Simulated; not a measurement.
A first try at cell relaxations under several functionals of Mn3SnH, space group Pm-3m, using the program's Python interface.

Contents of `mn3snh.cif`:
```cif
data_Mn3SnH
_cell_length_a 4.003899
_cell_length_b 4.003899
_cell_length_c 4.003899
_cell_angle_alpha 90.00000
_cell_angle_beta 90.00000
_cell_angle_gamma 90.00000
_symmetry_space_group_name_H-M 'P 1'
_symmetry_Int_Tables_number 1
loop_
_symmetry_equiv_pos_as_xyz
'x, y, z'
loop_
_atom_site_label
_atom_site_type_symbol
_atom_site_fract_x
_atom_site_fract_y
_atom_site_fract_z
Mn1 Mn    0.500000    0.000000    0.000000
Mn2 Mn    0.000000    0.500000    0.000000
Mn3 Mn    0.000000    0.000000    0.500000
Sn4 Sn    0.500000    0.500000    0.500000
H5 H    0.000000    0.000000    0.000000
```

Run as a notebook:

```python
import dft as az
from ase.io import read
import numpy as np
```

```python
FILLING = "fermi_dirac"
WIDTH_EV = 0.1
ECUT = 530
KSPACING = 0.26
FMAX = 0.001
```

```python
def edges_and_angles(cell):
    cell = np.asarray(cell)
    a, b, c = np.linalg.norm(cell, axis=1)
    cosines = cell[1] @ cell[2] / (b * c), cell[0] @ cell[2] / (a * c), cell[0] @ cell[1] / (a * b)
    return (a, b, c, *np.degrees(np.arccos(cosines)))
```

```python
atoms = read("mn3snh.cif")
system = az.Crystal.from_ase(atoms).moments(Mn=4)
```

```python
system.resolved().sites[-1]
```

    Site(symbol='H', position=(0.0, 0.0, 0.0), moment=None, axis=None, held=None, saved=None)

```python
setup = (
    system.calculation()
    .occupations(FILLING, width=WIDTH_EV)
    .basis(ECUT)
    .kpoints(spacing=KSPACING)
    .spin("collinear")
    .relax(cell=True, max_steps=2, force_tolerance=FMAX)
)
```

```python
levels = [("blyp", "d3bj"), ("pbesol", "d3bj"), ("lda", "none")]
print("level            a       b       c    alpha   beta  gamma  V/atom  steps")
for name, dispersion in levels:
    seen = []
    run = setup.functional(name, dispersion=dispersion).session().plan()
    result = run.execute(on_event=lambda e: seen.append(e) if e["event"] == "relax_step" else None)
    cell = result.lattice.cell_ang
    label = name if dispersion == "none" else f"{name}+{dispersion}"
    print("{:13s} {:7.4f} {:7.4f} {:7.4f} {:6.2f} {:6.2f} {:6.2f}".format(label, *edges_and_angles(cell)), f"{abs(np.linalg.det(cell)) / len(result.lattice.sites):7.3f} {len(seen):5d}")
```

    level            a       b       c    alpha   beta  gamma  V/atom  steps
    Traceback (most recent call last):
      File "<cell 7>", line 6, in <module>
        result = run.execute(on_event=lambda e: seen.append(e) if e["event"] == "relax_step" else None)
    dft.NonConvergedError: variable-cell relaxation did not converge after 2 steps: max|allowed force component| = 1.04e-29 eV/Å (threshold 1.0e-3), largest principal stress residual = 2.49e0 GPa on the free part of the cell (threshold 5.0e-2). Raise `relax.max_steps` over both its present limit and 2, loosen the thresholds, or start from a cell closer to the target (`relax.cell.p_target` or `relax.cell.sigma_target`). Where this run's directory can be resumed (`checkpoint.write`), a resume goes on for up to `relax.max_steps` more
    The last result that the run could keep is in <dir> where next_state_free_energy_ev on a file's second line is a number, the run has left its state, where lower_state_in_no_save there is true it has gone on to a lower one that no save has, where lower_state_not_kept there is true it has shown a lower one that it does not keep, where withdrawn there is true it has taken that telling back, where relaxation_convergence_pending there is true the relaxation had not been seen to end on it, where checkpoint_pending there is true a resume need not go on from it, and where ended_on there is non_converged, with further_exchange_loops ahead (goes_on_to, as later_telling there has it, where it stands), the run gives no result, that one neither; one whose goes_on_to is unconverged_end is of a structure not shown to be relaxed.

Find the fault and give the corrected session.

The fault: too few steps. The correction:

```diff
--- before
+++ after
@@
 KSPACING = 0.26
-FMAX = 0.001
 
@@
     .spin("collinear")
-    .relax(cell=True, max_steps=2, force_tolerance=FMAX)
+    .relax(cell=True, max_steps=30)
 )
```

Notebook, run cell by cell (the value of a cell's last expression is shown):

(earlier cells as before)

```python
FILLING = "fermi_dirac"
WIDTH_EV = 0.1
ECUT = 530
KSPACING = 0.26
```

```python
def edges_and_angles(cell):
    cell = np.asarray(cell)
    a, b, c = np.linalg.norm(cell, axis=1)
    cosines = cell[1] @ cell[2] / (b * c), cell[0] @ cell[2] / (a * c), cell[0] @ cell[1] / (a * b)
    return (a, b, c, *np.degrees(np.arccos(cosines)))
```

```python
atoms = read("mn3snh.cif")
system = az.Crystal.from_ase(atoms).moments(Mn=4)
```

```python
system.resolved().sites[-1]
```

    Site(symbol='H', position=(0.0, 0.0, 0.0), moment=None, axis=None, held=None, saved=None)

```python
setup = (
    system.calculation()
    .occupations(FILLING, width=WIDTH_EV)
    .basis(ECUT)
    .kpoints(spacing=KSPACING)
    .spin("collinear")
    .relax(cell=True, max_steps=30)
)
```

```python
levels = [("blyp", "d3bj"), ("pbesol", "d3bj"), ("lda", "none")]
print("level            a       b       c    alpha   beta  gamma  V/atom  steps")
for name, dispersion in levels:
    seen = []
    run = setup.functional(name, dispersion=dispersion).session().plan()
    result = run.execute(on_event=lambda e: seen.append(e) if e["event"] == "relax_step" else None)
    cell = result.lattice.cell_ang
    label = name if dispersion == "none" else f"{name}+{dispersion}"
    print("{:13s} {:7.4f} {:7.4f} {:7.4f} {:6.2f} {:6.2f} {:6.2f}".format(label, *edges_and_angles(cell)), f"{abs(np.linalg.det(cell)) / len(result.lattice.sites):7.3f} {len(seen):5d}")
```

    level            a       b       c    alpha   beta  gamma  V/atom  steps
    blyp+d3bj      3.8246  3.8246  3.8246  90.00  90.00  90.00  11.189     5
    pbesol+d3bj    3.7676  3.7676  3.7676  90.00  90.00  90.00  10.696     6
    lda            3.7579  3.7579  3.7579  90.00  90.00  90.00  10.613     6

What to keep in mind:
- Other magnetic orders than the one started from may lie lower.
- Forces vanish by symmetry, so the ions can't move, and the end may be a saddle.
- BLYP and dispersion corrections can be off by several per cent in the lattices of metals, and by several GPa in the pressure at a fixed cell.
- The mesh is modest for a metal, so energies can be off by several to tens of meV an atom and pressures by half a GPa or more; differences at equal mesh fare better.
- This cell is a computed structure, which may not be the phase found in nature.
- Timing: 2.4 min on 1 thread of Arm Neoverse V2 (shared host), peak memory 0.61 GiB.
